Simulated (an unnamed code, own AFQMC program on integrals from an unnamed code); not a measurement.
# CHGaGe (singlet): quantum Monte Carlo beside coupled cluster, cc-pVDZ

How near does AFQMC come to the top of the ladder for CHGaGe (singlet)?

Program: unnamed code, Gaussian basis, and an in-house AFQMC program on its integrals; all values are calculated. Level of theory: cc-pVDZ, frozen cores. These are calculated values, not measurements.

The runs, in order: 

### 1 The geometry

The geometry is a PBE0/def2-TZVP stationary point (not a proven minimum). No spin-orbit coupling is included. The filled d shell of Ga, Ge may be among the frozen orbitals whatever the setting's name suggests; the logs give the count.

4 atoms, charge 0, spin multiplicity 1.

Atoms are counted from 1 here; the program's logs count them from 0.

Bond lengths: Ga1–C2 1.774 Å, Ga1–H4 1.536 Å, C2–Ge3 1.771 Å. Angles: C2–Ga1–H4 176.9°, Ga1–C2–Ge3 116.2°.

Geometry (Å):

```mol
CHGaGe
  3D, bonds by distance, orders not assigned

  4  3  0  0  0  0  0  0  0  0999 V2000
    0.0000    0.0446    1.5156 Ga  0  0
    0.0000   -0.8686   -0.0053 C   0  0
    0.0000    0.0903   -1.4938 Ge  0  0
    0.0000    0.7617    2.8738 H   0  0
  1  2  8  0
  1  4  8  0
  2  3  8  0
M  END
```

### 2 PBE (unrestricted)

File in.yaml:

```yaml
crystal:
  periodic: [false, false, false]
  atoms:
    - {symbol: Ga, position_ang: [0.000000, 0.044553, 1.515617]}
    - {symbol: C, position_ang: [0.000000, -0.868553, -0.005319]}
    - {symbol: Ge, position_ang: [0.000000, 0.090278, -1.493752]}
    - {symbol: H, position_ang: [0.000000, 0.761731, 2.873831]}
basis:
  gaussian: {orbitals: cc-pVDZ}
magnetization: {spin_polarized: true, initial_magnetization: 0}
hamiltonian: {xc: {name: PBE}}
output: {orbitals: {seedname: orbitals}}
```

Launch:

```console
> dft run in.yaml --threads 1 --pin off --events-out ev --progress --plain --max-ram 1843MiB
```

What it wrote:

```text
Functional definition: PBE
  name "PBE"
  cite "Perdew, Burke & Ernzerhof, Phys. Rev. Lett. 77, 3865 (1996) doi:10.1103/PhysRevLett.77.3865"
  parent pbe
  parameter kappa = 0.804
  parameter beta = 0.06672455060314922
  exchange = pbe_x(kappa = kappa, mu = beta*pi^2/3)
  correlation = pbe_c(beta = beta)
991 factors; their error is unknown
mean field evaluation 1: about -109908.0601 eV, gradient 6.0e1 eV
mean field evaluation 2: about -109821.1833 eV, gradient 8.8e1 eV
mean field evaluation 4: about -109925.5675 eV, gradient 1.7e1 eV
mean field evaluation 8: about -109927.3576 eV, gradient 7.6e-1 eV
mean field evaluation 16: about -109927.3497 eV, gradient 3.6e-4 eV
mean field -109927.34965470 eV, -4039.7555883763 hartree, gradient 6.4e-5 eV, S^2 0.000000; 0 other end points of the search recorded, 0 dependent functions left out
reference -109927.34968735 eV, -4039.7555895763 hartree; 35, 35 occupied and 38, 38 virtual orbitals, 991 factors
Total energy: -109927.34968735 eV, -4039.7555895763 hartree
```

Run time: 3 s. Hardware: 1 thread of Arm Neoverse V2, shared host.

From the report: ⟨S²⟩ of the determinant 0.000 (pure singlet: 0.00).

### 3 r2SCAN (unrestricted)

Changes to in.yaml since step 2:

```diff
@@ -10,3 +10,2 @@
 magnetization: {spin_polarized: true, initial_magnetization: 0}
-hamiltonian: {xc: {name: PBE}}
-output: {orbitals: {seedname: orbitals}}
+hamiltonian: {xc: {name: r2SCAN}}
```

The command is unchanged.

What it wrote:

```text
Functional definition: r2SCAN
  name "r2SCAN"
  cite "Furness, Kaplan, Ning, Perdew & Sun, J. Phys. Chem. Lett. 11, 8208 (2020) doi:10.1021/acs.jpclett.0c02405"
  cite "Furness, Kaplan, Ning, Perdew & Sun, J. Phys. Chem. Lett. 11, 9248 (2020) doi:10.1021/acs.jpclett.0c03077"
  parent r2scan
  parameter k0 = 0.174
  parameter k1 = 0.065
  parameter a1 = 4.9479
  exchange = r2scan_x(k0 = k0, k1 = k1, a1 = a1)
  correlation = r2scan_c
991 factors; their error is unknown
mean field evaluation 1: about -109928.3496 eV, gradient 5.3e1 eV
mean field evaluation 2: about -109861.9105 eV, gradient 8.5e1 eV
mean field evaluation 4: about -109941.4221 eV, gradient 1.7e1 eV
mean field evaluation 8: about -109943.7516 eV, gradient 1.1e-1 eV
mean field evaluation 16: about -109943.7412 eV, gradient 5.8e-5 eV
mean field -109943.74122158 eV, -4040.3579673486 hartree, gradient 1.2e-5 eV, S^2 0.000000; 0 other end points of the search recorded, 0 dependent functions left out
reference -109943.74123486 eV, -4040.3579678368 hartree; 35, 35 occupied and 38, 38 virtual orbitals, 991 factors
Total energy: -109943.74123486 eV, -4040.3579678368 hartree
```

Wall time 10 s (1 thread of Arm Neoverse V2, shared host).

From the report: ⟨S²⟩ of the determinant 0.000 (pure singlet: 0.00).

### 4 PBE0 (unrestricted)

Changes to in.yaml since step 3:

```diff
@@ -10,2 +10,3 @@
 magnetization: {spin_polarized: true, initial_magnetization: 0}
-hamiltonian: {xc: {name: r2SCAN}}
+hamiltonian: {xc: {name: PBE0}}
+output: {orbitals: {seedname: orbitals}}
```

Same command.

What it wrote:

```text
Functional definition: PBE0
  name "PBE0"
  cite "Adamo & Barone, J. Chem. Phys. 110, 6158 (1999) doi:10.1063/1.478522"
  cite "Perdew, Burke & Ernzerhof, Phys. Rev. Lett. 77, 3865 (1996) doi:10.1103/PhysRevLett.77.3865"
  parent pbe
  parameter a = 0.25
  parameter kappa = 0.804
  parameter beta = 0.06672455060314922
  exchange = (1 - a)*pbe_x(kappa = kappa, mu = beta*pi^2/3) + a*exact_x
  correlation = pbe_c(beta = beta)
825 factors; integrals over basis functions are off by at most 8.4e-4 eV
mean field evaluation 1: about -109917.0363 eV, gradient 4.8e1 eV
mean field evaluation 2: about -109871.0835 eV, gradient 7.7e1 eV
mean field evaluation 4: about -109929.2917 eV, gradient 7.2e0 eV
mean field evaluation 8: about -109929.6861 eV, gradient 5.0e-1 eV
mean field evaluation 16: about -109929.6881 eV, gradient 7.0e-5 eV
mean field -109929.68807079 eV, -4039.8415235825 hartree, gradient 7.2e-6 eV, S^2 0.000000; 0 other end points of the search recorded, 0 dependent functions left out
reference -109929.68809536 eV, -4039.8415244858 hartree; 35, 35 occupied and 38, 38 virtual orbitals, 825 factors
Total energy: -109929.68809536 eV, -4039.8415244858 hartree
```

Run time: 5.5 s. Hardware: 1 thread of Arm Neoverse V2, shared host.

From the report: ⟨S²⟩ of the determinant 0.000 (pure singlet: 0.00).

### 5 B3LYP (unrestricted)

Changes to in.yaml since step 4:

```diff
@@ -10,3 +10,2 @@
 magnetization: {spin_polarized: true, initial_magnetization: 0}
-hamiltonian: {xc: {name: PBE0}}
-output: {orbitals: {seedname: orbitals}}
+hamiltonian: {xc: {name: B3LYP}}
```

Launched as before.

What it wrote (excerpt; [...] marks lines left out):

```text
Functional definition: B3LYP
  name "B3LYP"
  cite "Stephens, Devlin, Chabalowski & Frisch, J. Phys. Chem. 98, 11623 (1994) doi:10.1021/j100096a001"
  cite "Becke, Phys. Rev. A 38, 3098 (1988) doi:10.1103/PhysRevA.38.3098"
  cite "Lee, Yang & Parr, Phys. Rev. B 37, 785 (1988) doi:10.1103/PhysRevB.37.785"
  cite "Vosko, Wilk & Nusair, Can. J. Phys. 58, 1200 (1980) doi:10.1139/p80-159"
[...]
825 factors; integrals over basis functions are off by at most 8.4e-4 eV
[...]
mean field -109947.69077098 eV, -4040.5031106122 hartree, gradient 5.9e-5 eV, S^2 0.000000; 0 other end points of the search recorded, 0 dependent functions left out
reference -109947.69098166 eV, -4040.5031183543 hartree; 35, 35 occupied and 38, 38 virtual orbitals, 825 factors
Total energy: -109947.69098166 eV, -4040.5031183543 hartree
```

Run time: 5.5 s. Hardware: 1 thread of Arm Neoverse V2, shared host.

From the report: ⟨S²⟩ of the determinant 0.000 (pure singlet: 0.00).

### 6 wB97M-V (unrestricted)

Changes to in.yaml since step 5:

```diff
@@ -10,2 +10,3 @@
 magnetization: {spin_polarized: true, initial_magnetization: 0}
-hamiltonian: {xc: {name: B3LYP}}
+hamiltonian: {xc: {name: wB97M-V}}
+output: {orbitals: {seedname: orbitals}}
```

Same command.

What it wrote (excerpt; [...] marks lines left out):

```text
Functional definition: wB97M-V
  name "wB97M-V"
  cite "Mardirossian & Head-Gordon, J. Chem. Phys. 144, 214110 (2016) doi:10.1063/1.4952647"
  cite "Becke, J. Chem. Phys. 107, 8554 (1997) doi:10.1063/1.475007"
  cite "Vydrov & Van Voorhis, J. Chem. Phys. 133, 244103 (2010) doi:10.1063/1.3521275"
  # Of w^i u^j: cxij and so on, Table III.
[...]
  gx(w, u) = 1 - cx + cx01*u + cx10*w
  gss(w, u) = css00 + css04*u^4 + css10*w + css20*w^2 + css43*w^4*u^3
  gos(w, u) = cos00 + cos10*w + (cos20 + cos21*u)*w^2 + (cos60 + cos61*u)*w^6
[...]
      + integral(e_c_pw_mod_opposite_spin*gos(b97_w_opposite, b97_u_opposite)) + vv10(b, c)
825 factors; integrals over basis functions are off by at most 8.4e-4 eV
219 factors; integrals over basis functions are off by at most 4.2e-6 eV
[...]
mean field -109938.75972270 eV, -4040.1749006412 hartree, gradient 8.1e-5 eV, S^2 0.000000; 0 other end points of the search recorded, 0 dependent functions left out
reference -109938.75976271 eV, -4040.1749021116 hartree; 35, 35 occupied and 38, 38 virtual orbitals, 825 factors
Total energy: -109938.75976271 eV, -4040.1749021116 hartree
```

Run time: 20 s. Hardware: 1 thread of Arm Neoverse V2, shared host; peak memory 0.37 GiB.

From the report: ⟨S²⟩ of the determinant 0.000 (pure singlet: 0.00).

### 7 B2PLYP (unrestricted)

Changes to in.yaml since step 6:

```diff
@@ -10,3 +10,3 @@
 magnetization: {spin_polarized: true, initial_magnetization: 0}
-hamiltonian: {xc: {name: wB97M-V}}
-output: {orbitals: {seedname: orbitals}}
+hamiltonian: {xc: {name: B2PLYP}}
+correlation: {electrons: outside_noble_gas}
```

The command is unchanged.

What it wrote (excerpt; [...] marks lines left out):

```text
Functional definition: B2PLYP
  name "B2PLYP"
  cite "Grimme, J. Chem. Phys. 124, 034108 (2006) doi:10.1063/1.2148954"
  cite "Becke, Phys. Rev. A 38, 3098 (1988) doi:10.1103/PhysRevA.38.3098"
  cite "Lee, Yang & Parr, Phys. Rev. B 37, 785 (1988) doi:10.1103/PhysRevB.37.785"
[...]
825 factors; integrals over basis functions are off by at most 8.4e-4 eV
[...]
mean field -109918.72598538 eV, -4039.4386743743 hartree, gradient 1.7e-6 eV, S^2 0.000000; 2 other end points of the search recorded, 0 dependent functions left out
29 core orbitals not correlated: weight in the atoms' cores, before any rotation towards them, 0.985 or more for the frozen orbitals, at most 0.011 for the correlated occupied ones
reference -109918.72611919 eV, -4039.4386792916 hartree; 6, 6 occupied and 38, 38 virtual orbitals, 825 factors
second order -9.81022061 eV of doubles, -0.00000000 eV of singles
Total energy: -109921.37487875 eV, -4039.5360194102 hartree
```

Run time: 9.5 s. Hardware: 1 thread of Arm Neoverse V2, shared host; peak memory 0.29 GiB.

From the report: ⟨S²⟩ of the determinant 0.000 (pure singlet: 0.00).

### 8 CCSD(T) on RHF

Changes to in.yaml since step 7:

```diff
@@ -9,4 +9,3 @@
   gaussian: {orbitals: cc-pVDZ}
-magnetization: {spin_polarized: true, initial_magnetization: 0}
-hamiltonian: {xc: {name: B2PLYP}}
-correlation: {electrons: outside_noble_gas}
+magnetization: {spin_polarized: false}
+correlation: {method: ccsd_t, electrons: outside_noble_gas, hamiltonian_folder: ham}
```

Same command.

What it wrote (excerpt; [...] marks lines left out):

```text
Functional definition: HF
  name "HF"
  cite "Fock, Z. Phys. 61, 126 (1930) doi:10.1007/BF01340294"
  parent pbe
[...]
825 factors; integrals over basis functions are off by at most 8.4e-4 eV
[...]
mean field -109849.50684697 eV, -4036.8949179563 hartree, gradient 1.5e-6 eV, S^2 0.000000; 0 other end points of the search recorded, 0 dependent functions left out; unrestricted orbitals would lower it
29 core orbitals not correlated: weight in the atoms' cores, before any rotation towards them, 0.992 or more for the frozen orbitals, at most 0.007 for the correlated occupied ones
reference -109849.50684697 eV, -4036.8949179563 hartree; 6, 6 occupied and 38, 38 virtual orbitals, 825 factors
second order -7.40665209 eV of doubles, -0.00000000 eV of singles
cycle   1  -7.36083085 eV  change    4.6e-2 eV  update   1.1e-1
[...]
cycle  10  -7.81826172 eV  change    1.5e-5 eV  update   1.4e-5
perturbative correction -0.49198305 eV, -0.0180800436 hartree
Total energy: -109857.81709174 eV, -4037.2003138186 hartree
```

It took 3 s on 1 thread of Arm Neoverse V2, shared host.

From the report: correlation -8.3102 eV; T1 0.021; largest double amplitude 0.08.

This run also writes the integrals to the folder ham.

(Continued in part 2 of 2.)
